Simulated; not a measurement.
# BGeN (triplet): PBE, r2SCAN, PBE0, B3LYP, wB97X-V over vertical spin and charge gaps and displaced geometries, cc-pVDZ, part 2 of 3

Gaussian basis; cc-pVDZ, all electrons in the functionals.

## Step 16: PBE0, charge 0, triplet

Contents of in.yaml:

```yaml
crystal:
  periodic: [false, false, false]
  atoms:
    - {symbol: B, position_ang: [0.000000, 0.000000, -1.444600]}
    - {symbol: N, position_ang: [0.000000, 0.000000, -0.177700]}
    - {symbol: Ge, position_ang: [0.000000, 0.000000, 1.622300]}
basis:
  gaussian: {orbitals: cc-pVDZ}
magnetization: {spin_polarized: true, initial_magnetization: 2}
hamiltonian: {xc: {name: PBE0}}
output: {forces: true, orbitals: {seedname: orbitals}}
```

The run is started by

```bash
> dft run in.yaml --threads 1 --pin off --events-out ev --progress --plain --max-ram 2393MiB
```

What it wrote:

```text
Functional definition: PBE0
  name "PBE0"
  cite "Adamo & Barone, J. Chem. Phys. 110, 6158 (1999) doi:10.1063/1.478522"
  cite "Perdew, Burke & Ernzerhof, Phys. Rev. Lett. 77, 3865 (1996) doi:10.1103/PhysRevLett.77.3865"
  parent pbe
  parameter a = 0.25
  parameter kappa = 0.804
  parameter beta = 0.06672455060314922
  exchange = (1 - a)*pbe_x(kappa = kappa, mu = beta*pi^2/3) + a*exact_x
  correlation = pbe_c(beta = beta)
598 factors; integrals over basis functions are off by at most 1.2e-3 eV
mean field evaluation 1: about -58663.2143 eV, gradient 4.1e1 eV
mean field evaluation 2: about -58626.6555 eV, gradient 8.5e1 eV
mean field evaluation 4: about -58670.5539 eV, gradient 6.3e0 eV
mean field evaluation 8: about -58670.8835 eV, gradient 9.6e-2 eV
mean field evaluation 16: about -58670.8837 eV, gradient 3.4e-5 eV
mean field evaluation 32: about -58670.8837 eV, gradient 6.9e-4 eV
mean field -58670.88374742 eV, -2156.1152091644 hartree, gradient 3.7e-5 eV, S^2 2.028075; 2 other end points of the search recorded, 0 dependent functions left out
the calculation of the forces begins
reference -58670.88377087 eV, -2156.1152100261 hartree; 23, 21 occupied and 32, 34 virtual orbitals, 598 factors
Total energy: -58670.88377087 eV, -2156.1152100261 hartree
Atom 0 at     0.000000     0.000000    -1.444600 Å, force     0.000000    -0.000000    -0.732082 eV/Å
Atom 1 at     0.000000     0.000000    -0.177700 Å, force    -0.000000    -0.000000     0.430464 eV/Å
Atom 2 at     0.000000     0.000000     1.622300 Å, force     0.000000    -0.000000     0.301617 eV/Å
Dipole moment:    -0.000000    -0.000000    -0.038065 e Å
```

It took 7.5 s on 1 thread of Arm Neoverse N1, shared host.

From the report: ⟨S²⟩ of the determinant 2.028 (pure triplet: 2.00).

## Step 17: PBE0, charge 0, singlet

Changes to in.yaml since step 16:

```diff
@@ -8,4 +8,4 @@
   gaussian: {orbitals: cc-pVDZ}
-magnetization: {spin_polarized: true, initial_magnetization: 2}
+magnetization: {spin_polarized: true, initial_magnetization: 0}
 hamiltonian: {xc: {name: PBE0}}
-output: {forces: true, orbitals: {seedname: orbitals}}
+output: {orbitals: {seedname: orbitals}}
```

Launched as before.

What it wrote (excerpt; [...] marks lines left out):

```text
Functional definition: PBE0
  name "PBE0"
  cite "Adamo & Barone, J. Chem. Phys. 110, 6158 (1999) doi:10.1063/1.478522"
  cite "Perdew, Burke & Ernzerhof, Phys. Rev. Lett. 77, 3865 (1996) doi:10.1103/PhysRevLett.77.3865"
  parent pbe
[...]
598 factors; integrals over basis functions are off by at most 1.2e-3 eV
[...]
mean field -58671.05452117 eV, -2156.1214849838 hartree, gradient 6.0e-6 eV, S^2 0.254439; 15 other end points of the search recorded, 0 dependent functions left out
reference -58671.05454161 eV, -2156.1214857350 hartree; 22, 22 occupied and 33, 33 virtual orbitals, 598 factors
Total energy: -58671.05454161 eV, -2156.1214857350 hartree
```

Run time: 23 s. Hardware: 1 thread of Arm Neoverse N1, shared host.

From the report: ⟨S²⟩ of the determinant 0.254 (pure singlet: 0.00).

From charge 0, triplet: -0.171 eV.

## Step 18: PBE0, charge 0, quintet

Changes to in.yaml since step 17:

```diff
@@ -8,3 +8,3 @@
   gaussian: {orbitals: cc-pVDZ}
-magnetization: {spin_polarized: true, initial_magnetization: 0}
+magnetization: {spin_polarized: true, initial_magnetization: 4}
 hamiltonian: {xc: {name: PBE0}}
```

Launched as before.

What it wrote (excerpt; [...] marks lines left out):

```text
Functional definition: PBE0
  name "PBE0"
  cite "Adamo & Barone, J. Chem. Phys. 110, 6158 (1999) doi:10.1063/1.478522"
  cite "Perdew, Burke & Ernzerhof, Phys. Rev. Lett. 77, 3865 (1996) doi:10.1103/PhysRevLett.77.3865"
  parent pbe
[...]
598 factors; integrals over basis functions are off by at most 1.2e-3 eV
[...]
mean field -58667.35314053 eV, -2155.9854617542 hartree, gradient 2.8e-5 eV, S^2 6.032444; 1 other end points of the search recorded, 0 dependent functions left out
reference -58667.35316590 eV, -2155.9854626865 hartree; 24, 20 occupied and 31, 35 virtual orbitals, 598 factors
Total energy: -58667.35316590 eV, -2155.9854626865 hartree
```

It took 4 s on 1 thread of Arm Neoverse N1, shared host.

From the report: ⟨S²⟩ of the determinant 6.032 (pure quintet: 6.00).

From charge 0, triplet: +3.531 eV.

## Step 19: PBE0, charge 1, doublet

Changes to in.yaml since step 18:

```diff
@@ -8,4 +8,5 @@
   gaussian: {orbitals: cc-pVDZ}
-magnetization: {spin_polarized: true, initial_magnetization: 4}
+total_charge: 1
+magnetization: {spin_polarized: true, initial_magnetization: 1}
 hamiltonian: {xc: {name: PBE0}}
-output: {orbitals: {seedname: orbitals}}
+output: {forces: true, orbitals: {seedname: orbitals}}
```

The command is unchanged.

What it wrote:

```text
Functional definition: PBE0
  name "PBE0"
  cite "Adamo & Barone, J. Chem. Phys. 110, 6158 (1999) doi:10.1063/1.478522"
  cite "Perdew, Burke & Ernzerhof, Phys. Rev. Lett. 77, 3865 (1996) doi:10.1103/PhysRevLett.77.3865"
  parent pbe
  parameter a = 0.25
  parameter kappa = 0.804
  parameter beta = 0.06672455060314922
  exchange = (1 - a)*pbe_x(kappa = kappa, mu = beta*pi^2/3) + a*exact_x
  correlation = pbe_c(beta = beta)
598 factors; integrals over basis functions are off by at most 1.2e-3 eV
mean field evaluation 1: about -58642.4295 eV, gradient 6.9e1 eV
mean field evaluation 2: about -58525.9532 eV, gradient 1.2e2 eV
mean field evaluation 4: about -58661.5715 eV, gradient 1.9e1 eV
mean field evaluation 8: about -58664.0348 eV, gradient 4.3e-1 eV
mean field evaluation 16: about -58664.0387 eV, gradient 3.0e-4 eV
mean field -58664.03868743 eV, -2155.8636578496 hartree, gradient 1.7e-5 eV, S^2 0.761664; 0 other end points of the search recorded, 0 dependent functions left out
the calculation of the forces begins
reference -58664.03871152 eV, -2155.8636587348 hartree; 22, 21 occupied and 33, 34 virtual orbitals, 598 factors
Total energy: -58664.03871152 eV, -2155.8636587348 hartree
Atom 0 at     0.000000     0.000000    -1.444600 Å, force     0.000000    -0.000000    -1.725965 eV/Å
Atom 1 at     0.000000     0.000000    -0.177700 Å, force    -0.000000    -0.000000     3.162901 eV/Å
Atom 2 at     0.000000     0.000000     1.622300 Å, force    -0.000000     0.000000    -1.436935 eV/Å
Dipole moment:    -0.000000    -0.000000    -0.203233 e Å
```

Wall time 4.4 s (1 thread of Arm Neoverse N1, shared host).

From the report: ⟨S²⟩ of the determinant 0.762 (pure doublet: 0.75).

From charge 0, triplet: +6.845 eV.

## Step 20: PBE0, charge 1, quartet

Changes to in.yaml since step 19:

```diff
@@ -9,3 +9,3 @@
 total_charge: 1
-magnetization: {spin_polarized: true, initial_magnetization: 1}
+magnetization: {spin_polarized: true, initial_magnetization: 3}
 hamiltonian: {xc: {name: PBE0}}
```

Launched as before.

What it wrote:

```text
Functional definition: PBE0
  name "PBE0"
  cite "Adamo & Barone, J. Chem. Phys. 110, 6158 (1999) doi:10.1063/1.478522"
  cite "Perdew, Burke & Ernzerhof, Phys. Rev. Lett. 77, 3865 (1996) doi:10.1103/PhysRevLett.77.3865"
  parent pbe
  parameter a = 0.25
  parameter kappa = 0.804
  parameter beta = 0.06672455060314922
  exchange = (1 - a)*pbe_x(kappa = kappa, mu = beta*pi^2/3) + a*exact_x
  correlation = pbe_c(beta = beta)
598 factors; integrals over basis functions are off by at most 1.2e-3 eV
mean field evaluation 1: about -58634.3693 eV, gradient 7.1e1 eV
mean field evaluation 2: about -58496.2234 eV, gradient 1.3e2 eV
mean field evaluation 4: about -58654.1318 eV, gradient 2.6e1 eV
mean field evaluation 8: about -58659.8158 eV, gradient 1.2e-1 eV
mean field evaluation 16: about -58659.8564 eV, gradient 4.1e-4 eV
mean field evaluation 32: about -58655.7134 eV, gradient 2.2e1 eV
mean field evaluation 64: about -58659.7290 eV, gradient 1.7e-2 eV
mean field -58659.85643964 eV, -2155.7099630779 hartree, gradient 8.1e-6 eV, S^2 3.757260; 5 other end points of the search recorded, 0 dependent functions left out
the calculation of the forces begins
reference -58659.85646562 eV, -2155.7099640327 hartree; 23, 20 occupied and 32, 35 virtual orbitals, 598 factors
Total energy: -58659.85646562 eV, -2155.7099640327 hartree
Atom 0 at     0.000000     0.000000    -1.444600 Å, force     0.000000     0.000000    -5.660337 eV/Å
Atom 1 at     0.000000     0.000000    -0.177700 Å, force    -0.000000    -0.000000     1.845602 eV/Å
Atom 2 at     0.000000     0.000000     1.622300 Å, force     0.000000     0.000000     3.814735 eV/Å
Dipole moment:    -0.000000    -0.000000    -0.863828 e Å
```

Wall time 18 s (1 thread of Arm Neoverse N1, shared host).

From the report: ⟨S²⟩ of the determinant 3.757 (pure quartet: 3.75).

From charge 0, triplet: +11.027 eV.

## Step 21: PBE0, displaced geometry v1

Contents of in.yaml:

```yaml
crystal:
  periodic: [false, false, false]
  atoms:
    - {symbol: B, position_ang: [-0.015433, -0.009008, -1.422960]}
    - {symbol: N, position_ang: [-0.016266, -0.025151, -0.167213]}
    - {symbol: Ge, position_ang: [0.031698, 0.034159, 1.590173]}
basis:
  gaussian: {orbitals: cc-pVDZ}
magnetization: {spin_polarized: true, initial_magnetization: 2}
hamiltonian: {xc: {name: PBE0}}
output: {forces: true, orbitals: {seedname: orbitals}}
```

Launched as before.

What it wrote:

```text
Functional definition: PBE0
  name "PBE0"
  cite "Adamo & Barone, J. Chem. Phys. 110, 6158 (1999) doi:10.1063/1.478522"
  cite "Perdew, Burke & Ernzerhof, Phys. Rev. Lett. 77, 3865 (1996) doi:10.1103/PhysRevLett.77.3865"
  parent pbe
  parameter a = 0.25
  parameter kappa = 0.804
  parameter beta = 0.06672455060314922
  exchange = (1 - a)*pbe_x(kappa = kappa, mu = beta*pi^2/3) + a*exact_x
  correlation = pbe_c(beta = beta)
598 factors; integrals over basis functions are off by at most 1.2e-3 eV
mean field evaluation 1: about -58663.1785 eV, gradient 4.2e1 eV
mean field evaluation 2: about -58630.2502 eV, gradient 8.3e1 eV
mean field evaluation 4: about -58670.6028 eV, gradient 5.1e0 eV
mean field evaluation 8: about -58670.8354 eV, gradient 8.9e-2 eV
mean field evaluation 16: about -58670.8356 eV, gradient 8.3e-5 eV
mean field evaluation 32: about -58670.8356 eV, gradient 7.4e-5 eV
mean field evaluation 64: about -58670.8335 eV, gradient 3.4e-1 eV
mean field -58670.83560620 eV, -2156.1134400072 hartree, gradient 2.6e-10 eV, S^2 2.027088; 4 other end points of the search recorded, 0 dependent functions left out
the calculation of the forces begins
reference -58670.83562955 eV, -2156.1134408653 hartree; 23, 21 occupied and 32, 34 virtual orbitals, 598 factors
Total energy: -58670.83562955 eV, -2156.1134408653 hartree
Atom 0 at    -0.015433    -0.009008    -1.422960 Å, force    -0.010388     0.003248    -1.750397 eV/Å
Atom 1 at    -0.016266    -0.025151    -0.167213 Å, force    -0.019123    -0.036188     0.366724 eV/Å
Atom 2 at     0.031698     0.034159     1.590173 Å, force     0.029512     0.032940     1.383672 eV/Å
Dipole moment:     0.003929     0.007457    -0.077227 e Å
```

It took 39 s on 1 thread of Arm Neoverse N1, shared host.

From the report: ⟨S²⟩ of the determinant 2.027 (pure triplet: 2.00).

From charge 0, triplet: +0.048 eV.

## Step 22: PBE0, displaced geometry v2

Contents of in.yaml:

```yaml
crystal:
  periodic: [false, false, false]
  atoms:
    - {symbol: B, position_ang: [0.084376, 0.005225, -1.449602]}
    - {symbol: N, position_ang: [-0.080498, 0.013599, -0.171109]}
    - {symbol: Ge, position_ang: [-0.003878, -0.018825, 1.620711]}
basis:
  gaussian: {orbitals: cc-pVDZ}
magnetization: {spin_polarized: true, initial_magnetization: 2}
hamiltonian: {xc: {name: PBE0}}
output: {orbitals: {seedname: orbitals}}
```

Same command.

What it wrote (excerpt; [...] marks lines left out):

```text
Functional definition: PBE0
  name "PBE0"
  cite "Adamo & Barone, J. Chem. Phys. 110, 6158 (1999) doi:10.1063/1.478522"
  cite "Perdew, Burke & Ernzerhof, Phys. Rev. Lett. 77, 3865 (1996) doi:10.1103/PhysRevLett.77.3865"
  parent pbe
[...]
598 factors; integrals over basis functions are off by at most 1.2e-3 eV
[...]
mean field -58670.87472251 eV, -2156.1148775050 hartree, gradient 6.3e-6 eV, S^2 2.030539; 5 other end points of the search recorded, 0 dependent functions left out
reference -58670.87474595 eV, -2156.1148783664 hartree; 23, 21 occupied and 32, 34 virtual orbitals, 598 factors
Total energy: -58670.87474595 eV, -2156.1148783664 hartree
```

Run time: 17 s. Hardware: 1 thread of Arm Neoverse N1, shared host.

From the report: ⟨S²⟩ of the determinant 2.031 (pure triplet: 2.00).

From charge 0, triplet: +0.009 eV.

## Step 23: B3LYP, charge 0, triplet

Contents of in.yaml:

```yaml
crystal:
  periodic: [false, false, false]
  atoms:
    - {symbol: B, position_ang: [0.000000, 0.000000, -1.444600]}
    - {symbol: N, position_ang: [0.000000, 0.000000, -0.177700]}
    - {symbol: Ge, position_ang: [0.000000, 0.000000, 1.622300]}
basis:
  gaussian: {orbitals: cc-pVDZ}
magnetization: {spin_polarized: true, initial_magnetization: 2}
hamiltonian: {xc: {name: B3LYP}}
```

Same command.

What it wrote (excerpt; [...] marks lines left out):

```text
Functional definition: B3LYP
  name "B3LYP"
  cite "Stephens, Devlin, Chabalowski & Frisch, J. Phys. Chem. 98, 11623 (1994) doi:10.1021/j100096a001"
  cite "Becke, Phys. Rev. A 38, 3098 (1988) doi:10.1103/PhysRevA.38.3098"
  cite "Lee, Yang & Parr, Phys. Rev. B 37, 785 (1988) doi:10.1103/PhysRevB.37.785"
  cite "Vosko, Wilk & Nusair, Can. J. Phys. 58, 1200 (1980) doi:10.1139/p80-159"
[...]
598 factors; integrals over basis functions are off by at most 1.2e-3 eV
[...]
mean field -58682.06173893 eV, -2156.5259927757 hartree, gradient 3.1e-5 eV, S^2 2.017384; 2 other end points of the search recorded, 0 dependent functions left out
reference -58682.06193431 eV, -2156.5259999557 hartree; 23, 21 occupied and 32, 34 virtual orbitals, 598 factors
Total energy: -58682.06193431 eV, -2156.5259999557 hartree
```

Wall time 6.5 s (1 thread of Arm Neoverse N1, shared host).

From the report: ⟨S²⟩ of the determinant 2.017 (pure triplet: 2.00).

## Step 24: B3LYP, charge 0, singlet

Changes to in.yaml since step 23:

```diff
@@ -8,3 +8,3 @@
   gaussian: {orbitals: cc-pVDZ}
-magnetization: {spin_polarized: true, initial_magnetization: 2}
+magnetization: {spin_polarized: true, initial_magnetization: 0}
 hamiltonian: {xc: {name: B3LYP}}
```

The command is unchanged.

What it wrote (excerpt; [...] marks lines left out):

```text
Functional definition: B3LYP
  name "B3LYP"
  cite "Stephens, Devlin, Chabalowski & Frisch, J. Phys. Chem. 98, 11623 (1994) doi:10.1021/j100096a001"
  cite "Becke, Phys. Rev. A 38, 3098 (1988) doi:10.1103/PhysRevA.38.3098"
  cite "Lee, Yang & Parr, Phys. Rev. B 37, 785 (1988) doi:10.1103/PhysRevB.37.785"
  cite "Vosko, Wilk & Nusair, Can. J. Phys. 58, 1200 (1980) doi:10.1139/p80-159"
[...]
598 factors; integrals over basis functions are off by at most 1.2e-3 eV
[...]
mean field -58682.45195163 eV, -2156.5403328280 hartree, gradient 6.7e-6 eV, S^2 0.248179; 17 other end points of the search recorded, 0 dependent functions left out
reference -58682.45213872 eV, -2156.5403397032 hartree; 22, 22 occupied and 33, 33 virtual orbitals, 598 factors
Total energy: -58682.45213872 eV, -2156.5403397032 hartree
```

It took 27 s on 1 thread of Arm Neoverse N1, shared host.

From the report: ⟨S²⟩ of the determinant 0.248 (pure singlet: 0.00).

From charge 0, triplet: -0.390 eV.

## Step 25: B3LYP, charge 0, quintet

Changes to in.yaml since step 24:

```diff
@@ -8,3 +8,3 @@
   gaussian: {orbitals: cc-pVDZ}
-magnetization: {spin_polarized: true, initial_magnetization: 0}
+magnetization: {spin_polarized: true, initial_magnetization: 4}
 hamiltonian: {xc: {name: B3LYP}}
```

Same command.

What it wrote (excerpt; [...] marks lines left out):

```text
Functional definition: B3LYP
  name "B3LYP"
  cite "Stephens, Devlin, Chabalowski & Frisch, J. Phys. Chem. 98, 11623 (1994) doi:10.1021/j100096a001"
  cite "Becke, Phys. Rev. A 38, 3098 (1988) doi:10.1103/PhysRevA.38.3098"
  cite "Lee, Yang & Parr, Phys. Rev. B 37, 785 (1988) doi:10.1103/PhysRevB.37.785"
  cite "Vosko, Wilk & Nusair, Can. J. Phys. 58, 1200 (1980) doi:10.1139/p80-159"
[...]
598 factors; integrals over basis functions are off by at most 1.2e-3 eV
[...]
mean field -58678.17405771 eV, -2156.3831231259 hartree, gradient 1.1e-5 eV, S^2 6.019238; 4 other end points of the search recorded, 0 dependent functions left out
reference -58678.17425810 eV, -2156.3831304903 hartree; 24, 20 occupied and 31, 35 virtual orbitals, 598 factors
Total energy: -58678.17425810 eV, -2156.3831304903 hartree
```

Run time: 8 s. Hardware: 1 thread of Arm Neoverse N1, shared host.

From the report: ⟨S²⟩ of the determinant 6.019 (pure quintet: 6.00).

From charge 0, triplet: +3.888 eV.

## Step 26: B3LYP, charge 1, doublet

Changes to in.yaml since step 25:

```diff
@@ -8,3 +8,4 @@
   gaussian: {orbitals: cc-pVDZ}
-magnetization: {spin_polarized: true, initial_magnetization: 4}
+total_charge: 1
+magnetization: {spin_polarized: true, initial_magnetization: 1}
 hamiltonian: {xc: {name: B3LYP}}
```

The command is unchanged.

What it wrote (excerpt; [...] marks lines left out):

```text
Functional definition: B3LYP
  name "B3LYP"
  cite "Stephens, Devlin, Chabalowski & Frisch, J. Phys. Chem. 98, 11623 (1994) doi:10.1021/j100096a001"
  cite "Becke, Phys. Rev. A 38, 3098 (1988) doi:10.1103/PhysRevA.38.3098"
  cite "Lee, Yang & Parr, Phys. Rev. B 37, 785 (1988) doi:10.1103/PhysRevB.37.785"
  cite "Vosko, Wilk & Nusair, Can. J. Phys. 58, 1200 (1980) doi:10.1139/p80-159"
[...]
598 factors; integrals over basis functions are off by at most 1.2e-3 eV
[...]
mean field -58675.27710114 eV, -2156.2766619355 hartree, gradient 2.6e-5 eV, S^2 0.757315; 0 other end points of the search recorded, 0 dependent functions left out
reference -58675.27730211 eV, -2156.2766693212 hartree; 22, 21 occupied and 33, 34 virtual orbitals, 598 factors
Total energy: -58675.27730211 eV, -2156.2766693212 hartree
```

Wall time 3.5 s (1 thread of Arm Neoverse N1, shared host).

From the report: ⟨S²⟩ of the determinant 0.757 (pure doublet: 0.75).

From charge 0, triplet: +6.785 eV.

## Step 27: B3LYP, charge 1, quartet

Changes to in.yaml since step 26:

```diff
@@ -9,3 +9,3 @@
 total_charge: 1
-magnetization: {spin_polarized: true, initial_magnetization: 1}
+magnetization: {spin_polarized: true, initial_magnetization: 3}
 hamiltonian: {xc: {name: B3LYP}}
```

Launched as before.

What it wrote (excerpt; [...] marks lines left out):

```text
Functional definition: B3LYP
  name "B3LYP"
  cite "Stephens, Devlin, Chabalowski & Frisch, J. Phys. Chem. 98, 11623 (1994) doi:10.1021/j100096a001"
  cite "Becke, Phys. Rev. A 38, 3098 (1988) doi:10.1103/PhysRevA.38.3098"
  cite "Lee, Yang & Parr, Phys. Rev. B 37, 785 (1988) doi:10.1103/PhysRevB.37.785"
  cite "Vosko, Wilk & Nusair, Can. J. Phys. 58, 1200 (1980) doi:10.1139/p80-159"
[...]
598 factors; integrals over basis functions are off by at most 1.2e-3 eV
[...]
mean field -58670.99191987 eV, -2156.1191844287 hartree, gradient 3.4e-6 eV, S^2 3.754745; 10 other end points of the search recorded, 0 dependent functions left out
reference -58670.99212838 eV, -2156.1191920912 hartree; 23, 20 occupied and 32, 35 virtual orbitals, 598 factors
Total energy: -58670.99212838 eV, -2156.1191920912 hartree
```

Run time: 25 s. Hardware: 1 thread of Arm Neoverse N1, shared host.

From the report: ⟨S²⟩ of the determinant 3.755 (pure quartet: 3.75).

From charge 0, triplet: +11.070 eV.

## Step 28: B3LYP, displaced geometry v1

Contents of in.yaml:

```yaml
crystal:
  periodic: [false, false, false]
  atoms:
    - {symbol: B, position_ang: [-0.015433, -0.009008, -1.422960]}
    - {symbol: N, position_ang: [-0.016266, -0.025151, -0.167213]}
    - {symbol: Ge, position_ang: [0.031698, 0.034159, 1.590173]}
basis:
  gaussian: {orbitals: cc-pVDZ}
magnetization: {spin_polarized: true, initial_magnetization: 2}
hamiltonian: {xc: {name: B3LYP}}
```

The command is unchanged.

What it wrote (excerpt; [...] marks lines left out):

```text
Functional definition: B3LYP
  name "B3LYP"
  cite "Stephens, Devlin, Chabalowski & Frisch, J. Phys. Chem. 98, 11623 (1994) doi:10.1021/j100096a001"
  cite "Becke, Phys. Rev. A 38, 3098 (1988) doi:10.1103/PhysRevA.38.3098"
  cite "Lee, Yang & Parr, Phys. Rev. B 37, 785 (1988) doi:10.1103/PhysRevB.37.785"
  cite "Vosko, Wilk & Nusair, Can. J. Phys. 58, 1200 (1980) doi:10.1139/p80-159"
[...]
598 factors; integrals over basis functions are off by at most 1.2e-3 eV
[...]
mean field -58682.00101229 eV, -2156.5237611128 hartree, gradient 6.4e-6 eV, S^2 2.016880; 4 other end points of the search recorded, 0 dependent functions left out
reference -58682.00120671 eV, -2156.5237682575 hartree; 23, 21 occupied and 32, 34 virtual orbitals, 598 factors
Total energy: -58682.00120671 eV, -2156.5237682575 hartree
```

It took 33 s on 1 thread of Arm Neoverse N1, shared host.

From the report: ⟨S²⟩ of the determinant 2.017 (pure triplet: 2.00).

From charge 0, triplet: +0.061 eV.

## Step 29: B3LYP, displaced geometry v2

Contents of in.yaml:

```yaml
crystal:
  periodic: [false, false, false]
  atoms:
    - {symbol: B, position_ang: [0.084376, 0.005225, -1.449602]}
    - {symbol: N, position_ang: [-0.080498, 0.013599, -0.171109]}
    - {symbol: Ge, position_ang: [-0.003878, -0.018825, 1.620711]}
basis:
  gaussian: {orbitals: cc-pVDZ}
magnetization: {spin_polarized: true, initial_magnetization: 2}
hamiltonian: {xc: {name: B3LYP}}
```

Same command.

What it wrote (excerpt; [...] marks lines left out):

```text
Functional definition: B3LYP
  name "B3LYP"
  cite "Stephens, Devlin, Chabalowski & Frisch, J. Phys. Chem. 98, 11623 (1994) doi:10.1021/j100096a001"
  cite "Becke, Phys. Rev. A 38, 3098 (1988) doi:10.1103/PhysRevA.38.3098"
  cite "Lee, Yang & Parr, Phys. Rev. B 37, 785 (1988) doi:10.1103/PhysRevB.37.785"
  cite "Vosko, Wilk & Nusair, Can. J. Phys. 58, 1200 (1980) doi:10.1139/p80-159"
[...]
598 factors; integrals over basis functions are off by at most 1.2e-3 eV
[...]
mean field -58682.05192136 eV, -2156.5256319867 hartree, gradient 7.2e-6 eV, S^2 2.018901; 4 other end points of the search recorded, 0 dependent functions left out
reference -58682.05211600 eV, -2156.5256391393 hartree; 23, 21 occupied and 32, 34 virtual orbitals, 598 factors
Total energy: -58682.05211600 eV, -2156.5256391393 hartree
```

Wall time 14 s (1 thread of Arm Neoverse N1, shared host).

From the report: ⟨S²⟩ of the determinant 2.019 (pure triplet: 2.00).

From charge 0, triplet: +0.010 eV.

(Part 2 of 3 ends here.)
